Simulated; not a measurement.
# Taking charge from the 5d level of Hg³⁺ in fractions

Aim: follow energy and eigenvalue as charge leaves the 5d level of Hg³⁺ bit by bit, and test Janak's theorem, Slater's transition state and the straight-line condition.

Method: scalar-relativistic Kohn-Sham, PBE, spin-unpolarised, spherical densities, finite nucleus. Code: a radial shooting solver on a logarithmic mesh, Libxc functionals.

## 1. Starting point

```
element            : mercury (Z = 80)
charge             : +3
electrons          : 77
configuration      : [Xe] 4f14 5d9
nuclear rms radius : 5.4648 fm
```

The outer shells:

Hg³⁺
```
[Xe] core
4f [↑↓][↑↓][↑↓][↑↓][↑↓][↑↓][↑↓]
5d [↑↓][↑↓][↑↓][↑↓][↑ ]
```

## 2. Start: [Xe] 4f14 5d9

Settings of this run:

```text
Z 80
configuration [Xe] 4f14 5d9
relativity scalar-relativistic
functional pbe,pbe
spin unpolarised
nucleus finite rms 5.4648 fm
c 137.035999084
```

## 3. 0.25 electron removed from 5d

Input: that of step 2 with these lines changed.

```diff
@@ -1,3 +1,3 @@
 Z 80
-configuration [Xe] 4f14 5d9
+configuration [Xe] 4f14 5d8.75
 relativity scalar-relativistic
```

## 4. 0.5 electron removed from 5d

Input: that of step 3 with these lines changed.

```diff
@@ -1,3 +1,3 @@
 Z 80
-configuration [Xe] 4f14 5d8.75
+configuration [Xe] 4f14 5d8.5
 relativity scalar-relativistic
```

## 5. 0.75 electron removed from 5d

Input: that of step 4 with these lines changed.

```diff
@@ -1,3 +1,3 @@
 Z 80
-configuration [Xe] 4f14 5d8.5
+configuration [Xe] 4f14 5d8.25
 relativity scalar-relativistic
```

## 6. 1 electron removed from 5d

Input: that of step 5 with these lines changed.

```diff
@@ -1,3 +1,3 @@
 Z 80
-configuration [Xe] 4f14 5d8.25
+configuration [Xe] 4f14 5d8
 relativity scalar-relativistic
```

**Question.** What will these runs give? Wanted: for each run, removed; E − E(0); eigenvalue; E minus straight line.

The runs gave:

| removed (e) | E − E(0) (eV) | eigenvalue (eV) | E minus straight line (eV) |
| --- | --- | --- | --- |
| 0 | 0.000 | -42.479 | 0.000 |
| 0.25 | 11.065 | -46.074 | -1.375 |
| 0.5 | 23.036 | -49.732 | -1.843 |
| 0.75 | 35.929 | -53.450 | -1.390 |
| 1 | 49.758 | -57.226 | 0.000 |

**Reading.** Removing the whole electron costs 49.758 eV, against 42.479 eV from minus the starting eigenvalue. Slater's transition state, half an electron removed, gives 49.732 eV. The trapezoid integral of minus the eigenvalue gives 49.777 eV over the range, against 49.758 eV from the energies (Janak's theorem; approximate here, since the scalar-relativistic density holds large components alone). The eigenvalue moves by 14.7 eV per electron. E bends below the straight line by 1.84 eV at 0.5 electron removed: the delocalisation error of the functional. NIST lists 48.6 eV (measured) for the ionisation energy of Hg³⁺.

**Sources of the measured values.**

NIST reports: ionisation energy of Hg³⁺ 48.55 ± 0.15 eV.

Time and hardware: 5 timed runs behind this took 0.21 to 0.23 s of wall time each (median 0.22 s), on one thread (processor not recorded).
